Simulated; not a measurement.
# Nb₂O₅: two normal modes frozen in, part 4 of 4

How does the energy of Nb2O5 (C2/m, No. 12; 7 atoms in the cell) change over two coordinates at once? A grid of runs gives the map.

DFT PBEsol, scalar-relativistic, plane waves, PAW. The steps go on from the part before.

### 15 Changing settings: ecutwfc 400 eV, chi_scale 0.0

The input, input.yaml:

```yaml
crystal:
  lattice:
    - [6.433382535, -1.9103346025, 0.0101269522]
    - [6.433382535, 1.9103346025, 0.0101269522]
    - [-0.0519317653, 0.0, 3.9596456149]
  atoms:
    - { symbol: Nb, position: [0.85305187, 0.85305187, 0.9485857459] }
    - { symbol: Nb, position: [0.1464397278, 0.1464397278, 0.0531364784] }
    - { symbol: O, position: [0.8512481433, 0.8512481433, 0.4958676837] }
    - { symbol: O, position: [0.1502833652, 0.1502833652, 0.5042715009] }
    - { symbol: O, position: [0.0007422877, 0.0007422877, -0.0186046833] }
    - { symbol: O, position: [0.6847044065, 0.6847044065, 0.0001488929] }
    - { symbol: O, position: [0.315974095, 0.315974095, 1.0083156299] }
basis:
  ecutwfc: "400 eV"
kpoints:
  mp_grid: { grid: [8, 8, 8] }
hamiltonian:
  xc: pbesol
  pseudopotentials: { kind: paw, paw: { folder: soft_1 } }
scf:
  occupations: { method: gaussian, width: 0.05 }
  initial_density: { chi_scale: 0.0 }
output:
  forces: true
  eigenvalues: true
  stress: true
```

Run with:

```
$ dft run input.yaml --threads 4 --pin off --max-ram 8192MiB --backend cpu --events-out ev --progress --plain --runs-dir out
```

Log, shortened:

```text
Warning: basis.ecutwfc = 400 eV is below the records' recommended 420 eV, and the density's cutoff is lower with it unless basis.ecutrho_ratio is high enough to keep the records' density cutoff: compare with a run at a higher cutoff
Warning: <dir> the record states the generating functional pbe (its physics header spells it `PBE`), which answers neither for hamiltonian.xc's functional nor for the pbesol family's — results may be inconsistent (PPs are generated against a specific XC)
[...]
Warning: RAYON_NUM_THREADS=4 ignored (pool sized by the plan → 4); use --threads N
[...]
Pseudopotentials: kind: paw
Pseudopotential: Nb, paw, valence charge 13, recommended cutoff 420 eV (normal), <dir>
[...]
E sigma→0 (E₀):  -11801.242083 eV
Fermi energy:    7.431436 eV
[...]
--- Forces (eV/Å), atoms counted from 1 ---
  atom   1  Nb     0.14430932    -0.00000000    -0.26242665
  atom   2  Nb     0.04843654     0.00000000     0.08817960
  atom   3  O     -0.05699229    -0.00000000    -0.04434727
  atom   4  O     -0.05623898     0.00000000     0.03179510
  atom   5  O     -0.06889483     0.00000000     0.36494056
  atom   6  O      0.00607859    -0.00000000    -0.06219946
  atom   7  O     -0.01670950    -0.00000000    -0.11592534
[...]
--- Stress (GPa, compression-positive) ---
        0.980014       0.000000       0.031161
        0.000000       0.564633      -0.000000
        0.031161      -0.000000      -1.223826
  P = ⅓ Tr σ = 0.1069 GPa (1.069 kbar)
--- Band table (eV; the first three rows and the last of 150) ---
[...]
```

It took 13 s on 4 threads of Arm Neoverse V2, shared host; peak memory 0.57 GiB.

```tsv
run	ending	energy change	pressure (GPa)	gap (eV)	force (eV/Å)	cycles	time
step 14	converged	0	0.1	2.17	0.37	12	15 s
variant	converged	+5.9 meV/atom	0.1	2.17	0.37	12	13 s
```

Changing the cutoff and start moves the energy by +5.9 meV/atom. The lower cutoff gives the higher energy: the smaller basis describes the state less well. The log warns that the cutoff is under what these potentials recommend, so the shift is basis error. These settings are too coarse to quote as the system's properties.

### 16 Grid point (0.000 Å, −0.037 Å)

The input, input.yaml:

```yaml
crystal:
  lattice:
    - [6.433382535, -1.9103346025, 0.0101269522]
    - [6.433382535, 1.9103346025, 0.0101269522]
    - [-0.0519317653, 0.0, 3.9596456149]
  atoms:
    - { symbol: Nb, position: [0.8532428449, 0.8532428449, 0.9375535177] }
    - { symbol: Nb, position: [0.1465029539, 0.1465029539, 0.0633075945] }
    - { symbol: O, position: [0.8515448618, 0.8515448618, 0.4867953091] }
    - { symbol: O, position: [0.1492208924, 0.1492208924, 0.5132742833] }
    - { symbol: O, position: [0.0003711438, 0.0003711438, -0.0093023416] }
    - { symbol: O, position: [0.6849967701, 0.6849967701, 0.0059084457] }
    - { symbol: O, position: [0.3153424807, 0.3153424807, 0.9983238157] }
basis:
  ecutwfc: 520.0
kpoints:
  mp_grid: { grid: [8, 8, 8] }
hamiltonian:
  xc: pbesol
  pseudopotentials: { kind: paw, paw: { folder: soft_1 } }
scf:
  occupations: { method: gaussian, width: 0.05 }
output:
  forces: true
  stress: true
  eigenvalues: true
```

Run with:

```
$ dft run input.yaml --threads 4 --pin off --max-ram 8192MiB --backend cpu --events-out ev --progress --plain --runs-dir out
```

Log, shortened:

```text
[...]
SCF converged after 12 iterations
Free energy (F): -11801.305966 eV
[...]
E sigma→0 (E₀):  -11801.305966 eV
Fermi energy:    7.430148 eV
[...]
--- Forces (eV/Å), atoms counted from 1 ---
  atom   1  Nb     0.05950409    -0.00000000    -0.04688459
  atom   2  Nb     0.03816175     0.00000000    -0.05408117
  atom   3  O     -0.02854674    -0.00000000    -0.00235934
  atom   4  O     -0.02164450     0.00000000     0.00068963
  atom   5  O     -0.02640045     0.00000000     0.18815334
  atom   6  O     -0.00754895    -0.00000000    -0.04269473
  atom   7  O     -0.01353473    -0.00000000    -0.04283560
[...]
--- Stress (GPa, compression-positive) ---
       -0.076635       0.000000      -0.006967
        0.000000      -0.021683      -0.000000
       -0.006967      -0.000000      -0.011852
  P = ⅓ Tr σ = -0.0367 GPa (-0.367 kbar)
--- Band table (eV; the first three rows and the last of 150) ---
[...]
```

Wall time 15 s (4 threads of Arm Neoverse V2, shared host); peak memory 0.76 GiB.

On the map this point reads 4.2 meV.

### 17 The map

66 points were computed, 55 more follow by symmetry. Energies in meV, from the relaxed high-symmetry cell:

```csv
"amplitude of mode 12 (294 cm⁻¹), largest displacement (Å) ↓, amplitude of mode 4 (119 cm⁻¹), largest displacement (Å) →",−0.210,−0.168,−0.126,−0.084,−0.042,0.000,0.042,0.084,0.126,0.168,0.210
0.186,439,315,222,158,121,107,114,141,185,245,320
0.149,395,272,180,117,81,68,76,104,148,209,285
0.112,361,239,148,86,50,38,47,75,120,181,257
0.074,337,215,125,63,28,17,26,55,101,162,238
0.037,323,201,111,50,15,4,14,43,89,150,226
0.000,318,196,107,46,11,0,10,39,85,146,223
−0.037,323,201,111,50,15,4,14,43,89,150,226
−0.074,337,215,125,63,28,17,26,55,101,162,238
−0.112,361,239,148,86,50,38,47,75,120,181,257
−0.149,395,272,180,117,81,68,76,104,148,209,285
−0.186,439,315,222,158,121,107,114,141,185,245,320
```

On the same grid, pressure (GPa):

```
amplitude of mode 12 (294 cm⁻¹), largest displacement (Å) ↓, amplitude of mode 4 (119 cm⁻¹), largest displacement (Å) →  −0.210  −0.168  −0.126  −0.084  −0.042  0.000  0.042  0.084  0.126  0.168  0.210
                                                                                                                  0.186   −2.29   −1.87   −1.46   −1.08   −0.75  −0.47  −0.27  −0.15  −0.12  −0.18  −0.32
                                                                                                                  0.149   −2.18   −1.74   −1.32   −0.93   −0.59  −0.31  −0.11   0.01   0.04  −0.03  −0.18
                                                                                                                  0.112   −2.09   −1.64   −1.21   −0.82   −0.47  −0.19   0.02   0.14   0.16   0.10  −0.06
                                                                                                                  0.074   −2.02   −1.57   −1.13   −0.73   −0.38  −0.09   0.11   0.23   0.26   0.18   0.02
                                                                                                                  0.037   −1.98   −1.53   −1.09   −0.68   −0.33  −0.04   0.17   0.29   0.31   0.24   0.07
                                                                                                                  0.000   −1.97   −1.51   −1.07   −0.66   −0.31  −0.02   0.19   0.31   0.33   0.26   0.09
                                                                                                                 −0.037   −1.98   −1.53   −1.09   −0.68   −0.33  −0.04   0.17   0.29   0.31   0.24   0.07
                                                                                                                 −0.074   −2.02   −1.57   −1.13   −0.73   −0.38  −0.09   0.11   0.23   0.26   0.18   0.02
                                                                                                                 −0.112   −2.09   −1.64   −1.21   −0.82   −0.47  −0.19   0.02   0.14   0.16   0.10  −0.06
                                                                                                                 −0.149   −2.18   −1.74   −1.32   −0.93   −0.59  −0.31  −0.11   0.01   0.04  −0.03  −0.18
                                                                                                                 −0.186   −2.29   −1.87   −1.46   −1.08   −0.75  −0.47  −0.27  −0.15  −0.12  −0.18  −0.32
```

### 18 Results

What follows sums up all 4 parts. Changes of volume or cell count from the first structure of part 1.

```
                                                         quantity                                                                                   value
                                      relaxed cell (conventional)              a = 12.867 Å, b = 3.821 Å, c = 3.960 Å, α = 90.00°, β = 90.66°, γ = 90.00°
                                             space group (0.01 Å)                                                                           C2/m (No. 12)
                                                           volume                                                                           13.90 Å³/atom
                                                     lowest point                                                               (0.000 Å, 0.000 Å), 0 meV
                                           highest computed point                                          (−0.210 Å, −0.186 Å), 439 meV above the lowest
                                                            modes                                                                   21 from 0 to 812 cm⁻¹
                                                   pressure (GPa)  −2.29 at (−0.210 Å, −0.186 Å) to 0.33 at (0.126 Å, 0.000 Å); −0.02 at the lowest point
                                              time for all points                                                        16 min on 4 threads, shared host
step 15, run with ecutwfc 400 eV, chi_scale 0.0 (against step 14)                                                                           +5.9 meV/atom
```

What this shows: The relaxed volume is 3.5 % smaller than at the start. No mode of this cell is imaginary beyond 10 cm⁻¹; other wave vectors were not probed. The lowest computed point is at (0.000 Å, 0.000 Å), which is the relaxed high-symmetry cell itself. The highest computed point, (−0.210 Å, −0.186 Å), lies 439 meV above the lowest. Round the minimum the two coordinates are nearly uncoupled.
